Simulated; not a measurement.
**C₂H₃AlO: single points with varied inputs**

Aim: run C₂H₃AlO under a spread of inputs, and see what each costs and gives.

Program: an electronic-structure code, Gaussian basis. Level of theory: the settings change from run to run. These are calculated values, not measurements.

## Step 1: The molecule

An earlier PBE0-D4 in a triple-zeta def2 set relaxation fixed the geometry.

7 atoms, charge 0, spin multiplicity 1.

Atoms are counted from 1 here; the program's logs count them from 0.

Bond lengths: C1–C2 1.351 Å, C1–Al3 2.145 Å, C1–O4 1.374 Å, C1–H5 1.091 Å, C2–Al3 1.891 Å, C2–H6 1.078 Å, Al3–O4 1.777 Å, Al3–H7 1.576 Å. Angles: C2–C1–Al3 60.5°, C2–C1–O4 116.1°, C2–C1–H5 128.9°, Al3–C1–O4 55.6°, Al3–C1–H5 170.5°, O4–C1–H5 115.0°, C1–C2–Al3 81.0°, C1–C2–H6 124.8°, Al3–C2–H6 154.2°, C1–Al3–C2 38.5°, C1–Al3–O4 39.6°, C1–Al3–H7 169.2°, C2–Al3–O4 78.1°, C2–Al3–H7 152.4°, O4–Al3–H7 129.5°, C1–O4–Al3 84.8°.

## Step 2: r2SCAN0/6-31G*

This run has D4 dispersion.

Input file in.yaml:

```yaml
crystal:
  periodic: [false, false, false]
  atoms:
    - {symbol: C, position_ang: [-0.736860, 0.412440, -0.408761]}
    - {symbol: C, position_ang: [-0.022471, 0.626234, 0.717675]}
    - {symbol: Al, position_ang: [0.912946, -0.878048, 0.054796]}
    - {symbol: O, position_ang: [-0.335368, -0.645430, -1.187844]}
    - {symbol: H, position_ang: [-1.595273, 0.966472, -0.791079]}
    - {symbol: H, position_ang: [-0.213918, 1.413687, 1.427912]}
    - {symbol: H, position_ang: [2.052144, -1.963457, 0.141601]}
basis:
  gaussian: {orbitals: "6-31G*"}
hamiltonian: {xc: {name: r2SCAN0}, dispersion: d4}
```

Command:

```sh
$ dft run in.yaml --threads 2 --pin off --events-out ev --progress --plain --max-ram 4352MiB
```

Standard output:

```text
Functional definition: r2SCAN0
  name "r2SCAN0"
  cite "Bursch, Neugebauer, Ehlert & Grimme, J. Chem. Phys. 156, 134105 (2022) doi:10.1063/5.0086040"
  cite "Furness, Kaplan, Ning, Perdew & Sun, J. Phys. Chem. Lett. 11, 8208 (2020) doi:10.1021/acs.jpclett.0c02405"
  cite "Furness, Kaplan, Ning, Perdew & Sun, J. Phys. Chem. Lett. 11, 9248 (2020) doi:10.1021/acs.jpclett.0c03077"
  parent r2scan
  parameter a = 0.25
  parameter k0 = 0.174
  parameter k1 = 0.065
  parameter a1 = 4.9479
  exchange = (1 - a)*r2scan_x(k0 = k0, k1 = k1, a1 = a1) + a*exact_x
  correlation = r2scan_c
675 factors; integrals over basis functions are off by at most 8.0e-4 eV
mean field evaluation 1: about -10756.4162 eV, gradient 5.0e1 eV
mean field evaluation 2: about -10754.1790 eV, gradient 6.0e1 eV
mean field evaluation 4: about -10761.6787 eV, gradient 4.0e0 eV
mean field evaluation 8: about -10761.9004 eV, gradient 1.8e-1 eV
mean field evaluation 16: about -10761.9005 eV, gradient 8.4e-5 eV
mean field -10761.90047014 eV, -395.4925475997 hartree, gradient 8.4e-5 eV, S^2 0.000000; 0 other end points of the search recorded, 0 dependent functions left out
reference -10761.90047986 eV, -395.4925479568 hartree; 18, 18 occupied and 52, 52 virtual orbitals, 675 factors
Total energy: -10761.93326263 eV, -395.4937527012 hartree
```

Run time: 2.2 s. Hardware: 2 threads of Arm Neoverse V1, shared host.

## Step 3: B3LYP5/def2-TZVPD

Options: finite nuclei.

in.yaml: that of step 2 with these lines changed.

```diff
@@ -11,3 +11,4 @@
 basis:
-  gaussian: {orbitals: "6-31G*"}
-hamiltonian: {xc: {name: r2SCAN0}, dispersion: d4}
+  gaussian: {orbitals: def2-TZVPD, nuclear_model: gaussian}
+hamiltonian: {xc: {name: B3LYP5}}
+output: {forces: true}
```

The command is unchanged.

Standard output:

```text
Functional definition: B3LYP5
  name "B3LYP5"
  cite "Stephens, Devlin, Chabalowski & Frisch, J. Phys. Chem. 98, 11623 (1994) doi:10.1021/j100096a001"
  cite "Becke, Phys. Rev. A 38, 3098 (1988) doi:10.1103/PhysRevA.38.3098"
  cite "Lee, Yang & Parr, Phys. Rev. B 37, 785 (1988) doi:10.1103/PhysRevB.37.785"
  cite "Vosko, Wilk & Nusair, Can. J. Phys. 58, 1200 (1980) doi:10.1139/p80-159"
  parameter a0 = 0.2
  parameter ax = 0.72
  parameter ac = 0.81
  exchange = (1 - a0 - ax)*slater_x + ax*b88_x + a0*exact_x
  correlation = (1 - ac)*vwn5_c + ac*lyp_c
965 factors; their error is unknown
mean field evaluation 1: about -10755.3874 eV, gradient 6.7e1 eV
mean field evaluation 2: about -10708.5324 eV, gradient 1.3e2 eV
mean field evaluation 4: about -10764.2450 eV, gradient 2.0e1 eV
mean field evaluation 8: about -10765.1609 eV, gradient 8.8e-2 eV
mean field evaluation 16: about -10765.1674 eV, gradient 1.4e-5 eV
mean field -10765.16737190 eV, -395.6126040246 hartree, gradient 1.9e-5 eV, S^2 0.000000; 0 other end points of the search recorded, 0 dependent functions left out
the calculation of the forces begins
reference -10765.16763734 eV, -395.6126137794 hartree; 18, 18 occupied and 166, 166 virtual orbitals, 965 factors
Total energy: -10765.16763734 eV, -395.6126137794 hartree
Atom 0 at    -0.736860     0.412440    -0.408761 Å, force    -0.306656     0.379417     0.075781 eV/Å
Atom 1 at    -0.022471     0.626234     0.717675 Å, force    -0.001911     0.069429     0.082426 eV/Å
Atom 2 at     0.912946    -0.878048     0.054796 Å, force     0.267343    -0.207803     0.074838 eV/Å
Atom 3 at    -0.335368    -0.645430    -1.187844 Å, force     0.047836    -0.241648    -0.228559 eV/Å
Atom 4 at    -1.595273     0.966472    -0.791079 Å, force     0.031684    -0.017538     0.018998 eV/Å
Atom 5 at    -0.213918     1.413687     1.427912 Å, force     0.005638    -0.024785    -0.021972 eV/Å
Atom 6 at     2.052144    -1.963457     0.141601 Å, force    -0.043933     0.042928    -0.001513 eV/Å
Dipole moment:     0.170838    -0.001083     0.207118 e Å
```

Run time: 4.1 s. Hardware: 2 threads of Arm Neoverse V1, shared host; peak memory 0.37 GiB.

Largest force 0.494 eV/Å, dipole 1.29 D.

## Step 4: wB97M-V/def2-mTZVP

This run has coordinates scaled by 1.12, a grid of angular degree 11.

Input file in.yaml:

```yaml
crystal:
  periodic: [false, false, false]
  atoms:
    - {symbol: C, position_ang: [-0.825283, 0.461933, -0.457812]}
    - {symbol: C, position_ang: [-0.025168, 0.701383, 0.803796]}
    - {symbol: Al, position_ang: [1.022500, -0.983414, 0.061372]}
    - {symbol: O, position_ang: [-0.375612, -0.722881, -1.330385]}
    - {symbol: H, position_ang: [-1.786706, 1.082448, -0.886009]}
    - {symbol: H, position_ang: [-0.239589, 1.583330, 1.599261]}
    - {symbol: H, position_ang: [2.298402, -2.199072, 0.158593]}
basis:
  gaussian: {orbitals: def2-mTZVP, final_grid: {core_spheres: 5, valence_spheres: 4, degree: 11}}
hamiltonian: {xc: {name: wB97M-V}}
```

Same command.

Standard output:

```text
Functional definition: wB97M-V
  name "wB97M-V"
  cite "Mardirossian & Head-Gordon, J. Chem. Phys. 144, 214110 (2016) doi:10.1063/1.4952647"
  cite "Becke, J. Chem. Phys. 107, 8554 (1997) doi:10.1063/1.475007"
  cite "Vydrov & Van Voorhis, J. Chem. Phys. 133, 244103 (2010) doi:10.1063/1.3521275"
  # Of w^i u^j: cxij and so on, Table III.
  parameter omega = 0.3/bohr
  parameter cx = 0.15
  parameter cx01 = 1.007
  parameter cx10 = 0.259
  parameter css00 = 0.443
  parameter css04 = -1.437
  parameter css10 = -4.535
  parameter css20 = -3.390
  parameter css43 = 4.278
  parameter cos00 = 1.000
  parameter cos10 = 1.358
  parameter cos20 = 2.924
  parameter cos21 = -8.812
  parameter cos60 = -1.390
  parameter cos61 = 9.142
  parameter b = 6.0
  parameter c = 0.01
  gx(w, u) = 1 - cx + cx01*u + cx10*w
  gss(w, u) = css00 + css04*u^4 + css10*w + css20*w^2 + css43*w^4*u^3
  gos(w, u) = cos00 + cos10*w + (cos20 + cos21*u)*w^2 + (cos60 + cos61*u)*w^6
  exchange = spin_sum(e_x_unif_sr(omega)*gx(b97_w, b97_u_x)) + cx*exact_x_sr(omega) + exact_x_lr(omega)
  correlation = spin_sum(e_c_pw_mod_same_spin*gss(b97_w, b97_u_same))
      + integral(e_c_pw_mod_opposite_spin*gos(b97_w_opposite, b97_u_opposite)) + vv10(b, c)
883 factors; their error is unknown
244 factors; integrals over basis functions are off by at most 1.2e-5 eV
mean field evaluation 1: about -10758.0609 eV, gradient 5.0e1 eV
mean field evaluation 2: about -10755.8595 eV, gradient 6.5e1 eV
mean field evaluation 4: about -10763.3476 eV, gradient 3.5e0 eV
mean field evaluation 8: about -10763.3918 eV, gradient 9.9e-2 eV
mean field evaluation 16: about -10763.4107 eV, gradient 1.6e-4 eV
mean field -10763.41074741 eV, -395.5480492655 hartree, gradient 4.3e-5 eV, S^2 0.000000; 0 other end points of the search recorded, 0 dependent functions left out
reference -10763.41079626 eV, -395.5480510605 hartree; 18, 18 occupied and 75, 75 virtual orbitals, 883 factors
Total energy: -10763.41079626 eV, -395.5480510605 hartree
```

It took 2.9 s on 2 threads of Arm Neoverse V1, shared host.

## Step 5: B2GP-PLYP/6-31G*

This run has atoms shaken by 0.15 Å, high accuracy.

Input file in.yaml:

```yaml
crystal:
  periodic: [false, false, false]
  atoms:
    - {symbol: C, position_ang: [-0.778358, 0.629821, -0.432668]}
    - {symbol: C, position_ang: [-0.155791, 0.876501, 0.847671]}
    - {symbol: Al, position_ang: [0.906924, -0.968596, 0.094350]}
    - {symbol: O, position_ang: [-0.408772, -0.750609, -1.233724]}
    - {symbol: H, position_ang: [-1.584506, 0.900724, -0.860623]}
    - {symbol: H, position_ang: [-0.332418, 1.490064, 1.279677]}
    - {symbol: H, position_ang: [2.133357, -2.065767, 0.332043]}
basis:
  gaussian: {orbitals: "6-31G*"}
hamiltonian: {xc: {name: B2GP-PLYP}}
accuracy: high
output: {forces: true}
```

Same command.

Standard output:

```text
Functional definition: B2GP-PLYP
  name "B2GP-PLYP"
  cite "Karton, Tarnopolsky, Lamère, Schatz & Martin, J. Phys. Chem. A 112, 12868 (2008) doi:10.1021/jp801805p"
  cite "Becke, Phys. Rev. A 38, 3098 (1988) doi:10.1103/PhysRevA.38.3098"
  cite "Lee, Yang & Parr, Phys. Rev. B 37, 785 (1988) doi:10.1103/PhysRevB.37.785"
  parameter a = 0.65
  parameter c = 0.36
  exchange = (1 - a)*b88_x + a*exact_x
  correlation = (1 - c)*lyp_c + c*(mp2_os + mp2_ss)
1534 factors; integrals over basis functions are off by at most 3.4e-9 eV
mean field evaluation 1: about -10738.9659 eV, gradient 4.7e1 eV
mean field evaluation 2: about -10739.2710 eV, gradient 4.7e1 eV
mean field evaluation 4: about -10744.1735 eV, gradient 7.2e0 eV
mean field evaluation 8: about -10744.3178 eV, gradient 1.4e0 eV
mean field evaluation 16: about -10744.3225 eV, gradient 3.0e-4 eV
mean field -10744.32251282 eV, -394.8465695829 hartree, gradient 5.7e-8 eV, S^2 0.000000; 0 other end points of the search recorded, 0 dependent functions left out
8 core orbitals not correlated: weight in the atoms' cores, before any rotation towards them, 1.000 or more for the frozen orbitals, at most 0.000 for the correlated occupied ones
reference -10744.32253054 eV, -394.8465702338 hartree; 10, 10 occupied and 52, 52 virtual orbitals, 1534 factors
second order -16.29388700 eV of doubles, -0.00000000 eV of singles
the calculation of the forces begins
Total energy: -10750.18832985 eV, -395.0621343828 hartree
Atom 0 at    -0.778358     0.629821    -0.432668 Å, force     7.630219    -4.714293     5.967487 eV/Å
Atom 1 at    -0.155791     0.876501     0.847671 Å, force     6.267651   -27.715590   -23.348699 eV/Å
Atom 2 at     0.906924    -0.968596     0.094350 Å, force    -2.136588     1.826494    -0.528119 eV/Å
Atom 3 at    -0.408772    -0.750609    -1.233724 Å, force     1.569061     2.697283     3.711784 eV/Å
Atom 4 at    -1.584506     0.900724    -0.860623 Å, force    -5.791305     2.735596    -3.225742 eV/Å
Atom 5 at    -0.332418     1.490064     1.279677 Å, force    -6.723599    24.440071    17.558061 eV/Å
Atom 6 at     2.133357    -2.065767     0.332043 Å, force    -0.815440     0.730439    -0.134772 eV/Å
Dipole moment:     0.218431     0.000352     0.286786 e Å
```

It took 12 s on 2 threads of Arm Neoverse V1, shared host.

Largest force 36.778 eV/Å, dipole 1.73 D.

## Step 6: PBE0/cc-pVDZ

Input file in.yaml:

```yaml
crystal:
  periodic: [false, false, false]
  atoms:
    - {symbol: C, position_ang: [-0.736860, 0.412440, -0.408761]}
    - {symbol: C, position_ang: [-0.022471, 0.626234, 0.717675]}
    - {symbol: Al, position_ang: [0.912946, -0.878048, 0.054796]}
    - {symbol: O, position_ang: [-0.335368, -0.645430, -1.187844]}
    - {symbol: H, position_ang: [-1.595273, 0.966472, -0.791079]}
    - {symbol: H, position_ang: [-0.213918, 1.413687, 1.427912]}
    - {symbol: H, position_ang: [2.052144, -1.963457, 0.141601]}
basis:
  gaussian: {orbitals: cc-pVDZ}
hamiltonian: {xc: {name: PBE0}}
output: {forces: true}
```

The command is unchanged.

Standard output:

```text
Functional definition: PBE0
  name "PBE0"
  cite "Adamo & Barone, J. Chem. Phys. 110, 6158 (1999) doi:10.1063/1.478522"
  cite "Perdew, Burke & Ernzerhof, Phys. Rev. Lett. 77, 3865 (1996) doi:10.1103/PhysRevLett.77.3865"
  parent pbe
  parameter a = 0.25
  parameter kappa = 0.804
  parameter beta = 0.06672455060314922
  exchange = (1 - a)*pbe_x(kappa = kappa, mu = beta*pi^2/3) + a*exact_x
  correlation = pbe_c(beta = beta)
701 factors; integrals over basis functions are off by at most 8.6e-4 eV
mean field evaluation 1: about -10751.8017 eV, gradient 5.2e1 eV
mean field evaluation 2: about -10746.9052 eV, gradient 6.9e1 eV
mean field evaluation 4: about -10758.0371 eV, gradient 5.9e0 eV
mean field evaluation 8: about -10758.2764 eV, gradient 4.4e-1 eV
mean field evaluation 16: about -10758.2768 eV, gradient 5.4e-5 eV
mean field -10758.27684752 eV, -395.3593819245 hartree, gradient 5.4e-5 eV, S^2 0.000000; 0 other end points of the search recorded, 0 dependent functions left out
the calculation of the forces begins
reference -10758.27687647 eV, -395.3593829883 hartree; 18, 18 occupied and 57, 57 virtual orbitals, 701 factors
Total energy: -10758.27687647 eV, -395.3593829883 hartree
Atom 0 at    -0.736860     0.412440    -0.408761 Å, force    -0.179330     0.016054    -0.204589 eV/Å
Atom 1 at    -0.022471     0.626234     0.717675 Å, force     0.110720     0.055304     0.202752 eV/Å
Atom 2 at     0.912946    -0.878048     0.054796 Å, force     0.854602    -0.389788     0.572483 eV/Å
Atom 3 at    -0.335368    -0.645430    -1.187844 Å, force    -0.573005     0.012130    -0.680941 eV/Å
Atom 4 at    -1.595273     0.966472    -0.791079 Å, force    -0.250807     0.156189    -0.117060 eV/Å
Atom 5 at    -0.213918     1.413687     1.427912 Å, force    -0.053553     0.250909     0.236271 eV/Å
Atom 6 at     2.052144    -1.963457     0.141601 Å, force     0.091372    -0.100797    -0.008917 eV/Å
Dipole moment:     0.153939    -0.000377     0.187407 e Å
```

Run time: 1.4 s. Hardware: 2 threads of Arm Neoverse V1, shared host.

Largest force 1.100 eV/Å, dipole 1.16 D.

(Continued in part 2 of 2.)
